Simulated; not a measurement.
Geometry optimisation, DFT PBE, scalar-relativistic, plane waves, PAW.

input.yaml

```yaml
crystal:
  lattice:
    - [-6.245895, -3.606069, 4.741703]
    - [6.245895, -3.606069, 4.741703]
    - [0.0, 7.212138, 4.741703]
  atoms:
    - { symbol: Si, position: [0.7289791, 0.2152862, 0.0013459] }
    - { symbol: Si, position: [0.2151511, 0.0049451, 0.7376035] }
    - { symbol: Si, position: [0.7744394, 0.282358, 0.4959091] }
    - { symbol: Si, position: [0.2881972, 0.503825, 0.7774606] }
    - { symbol: Si, position: [0.0020103, 0.7287324, 0.2134592] }
    - { symbol: Si, position: [0.5013301, 0.7733197, 0.2841071] }
    - { symbol: O, position: [0.3266815, 0.6432484, 0.8921496] }
    - { symbol: O, position: [0.7583894, 0.443963, 0.3932491] }
    - { symbol: O, position: [0.6029722, 0.1749415, 0.8613405] }
    - { symbol: O, position: [0.1719192, 0.8604272, 0.6054439] }
    - { symbol: O, position: [0.0968757, 0.7385771, 0.064855] }
    - { symbol: O, position: [0.0676576, 0.0959881, 0.7369857] }
    - { symbol: O, position: [0.4367606, 0.3977411, 0.7582956] }
    - { symbol: O, position: [0.7394654, 0.0680114, 0.1003509] }
    - { symbol: O, position: [0.8573198, 0.6043212, 0.1687657] }
    - { symbol: F, position: [0.6434837, 0.8923701, 0.3290537] }
    - { symbol: O, position: [0.8912376, 0.3279827, 0.6495847] }
    - { symbol: Si, position: [0.2278032, 0.7113664, 0.4997556] }
    - { symbol: Si, position: [0.717473, 0.4995888, 0.2289925] }
    - { symbol: Si, position: [0.2689779, 0.7794658, 0.9941847] }
    - { symbol: Si, position: [0.7884052, 0.9960017, 0.2759204] }
    - { symbol: Si, position: [0.4962505, 0.236152, 0.7153791] }
    - { symbol: Si, position: [0.9984278, 0.2736739, 0.7836158] }
    - { symbol: O, position: [0.8272878, 0.14609, 0.3929774] }
    - { symbol: O, position: [0.2534094, 0.9411726, 0.8955345] }
    - { symbol: O, position: [0.1092582, 0.6773751, 0.362259] }
    - { symbol: O, position: [0.6791792, 0.3583089, 0.1053881] }
    - { symbol: O, position: [0.607863, 0.2445713, 0.567209] }
    - { symbol: O, position: [0.5665368, 0.5996816, 0.2428079] }
    - { symbol: O, position: [0.9391366, 0.8964564, 0.2570934] }
    - { symbol: O, position: [0.2358756, 0.5625249, 0.5973468] }
    - { symbol: O, position: [0.9016018, 0.2622187, 0.9370713] }
    - { symbol: O, position: [0.3524865, 0.1038176, 0.6736909] }
    - { symbol: O, position: [0.1427317, 0.390569, 0.8316414] }
    - { symbol: O, position: [0.3921318, 0.8262176, 0.1433396] }
total_charge: -1
basis:
  ecutwfc: 420.0
kpoints:
  mp_grid: { grid: [1, 1, 1] }
hamiltonian:
  xc: pbe
  pseudopotentials: { kind: paw, paw: { folder: soft_1 } }
scf:
  occupations: { method: gaussian, width: 0.02 }
  lower_state_search: "off"
relax:
  f_tol: 0.03
  max_steps: 60
  adjacent_minimum: "off"
```

Run as:

```bash
$ dft run input.yaml --threads 2 --pin off --max-ram 5120MiB --backend cpu --events-out ev --progress --plain --runs-dir out
```

Task: Where does it end, and by what steps?

Result: The forces met the threshold. The force dipped under the threshold on the way, but the program's further checks kept it going. Limits of this set-up: coarse k mesh, no spin, though dangling bonds at a vacancy may carry it, a small cell, in which the defect meets its images, charged cell in a uniform background, uncorrected. After 16 steps the energy has fallen by 7.470 eV; F16 moved furthest, 1.18 Å. Parted: Si6–F16 (1.58 → 2.90 Å). Joined: Si6–Si18 (3.12 → 2.49 Å).

```
step  energy less start (eV)  largest force component (eV/Å)  accepted
   0                  0.0000                           6.314       yes
   1                 -2.8862                           4.527       yes
   2                 -4.7939                           3.372       yes
   3                 -5.7561                           1.917       yes
   4                 -6.4561                           2.686       yes
   5                 -6.9306                           0.837       yes
   6                 -7.0828                           1.373       yes
   7                 -7.2566                           0.464       yes
   8                 -7.3386                           1.156       yes
   9                 -7.3885                           0.579       yes
  10                 -7.4369                           0.260       yes
  11                 -7.4057                           0.560        no
  12                 -7.4603                           0.127       yes
  13                 -7.4492                           0.420        no
  14                 -7.4686                           0.068       yes
  15                 -7.4700                           0.027       yes
  16                 -7.4700                           0.027       yes
```

```xyz
35
Lattice="-6.2459 -3.6061 4.7417 6.2459 -3.6061 4.7417 0.0000 7.2121 4.7417" Properties=species:S:1:pos:R:3
Si -3.236 -3.341 4.575
Si -1.417 4.429 4.349
Si -2.992 -0.300 7.543
Si 1.277 2.656 7.282
Si 4.682 -1.127 4.375
Si 1.925 -2.170 7.293
O 1.949 2.913 8.736
O -1.799 -1.389 7.667
O -2.700 3.431 7.843
O 4.126 0.454 7.691
O 3.978 -2.522 3.870
O 0.210 4.588 4.132
O -0.306 2.299 7.512
O -4.133 -1.972 4.420
O -1.005 -3.957 7.799
F 1.102 -3.074 9.924
O -3.451 0.252 9.006
Si 2.891 0.021 6.617
Si -1.059 -2.623 6.850
Si 3.265 3.501 9.516
Si 1.224 -4.642 10.174
Si -1.792 2.488 6.863
Si -4.648 1.098 9.729
O -4.283 -1.079 6.888
O 4.300 2.241 9.698
O 3.696 -0.103 5.150
O -1.982 -3.035 5.551
O -2.484 1.010 6.686
O 0.404 -2.163 6.371
O -0.309 -5.179 10.104
O 2.004 1.451 6.478
O -4.183 2.660 9.896
O -1.691 3.216 5.418
O 1.366 4.072 6.462
O 2.904 -3.097 6.202
```

Whether the end is a true minimum wasn't checked by a vibrational analysis.

Run time: 56 s on 2 threads of Arm Neoverse V1, on a shared host, peak memory 0.59 GiB.
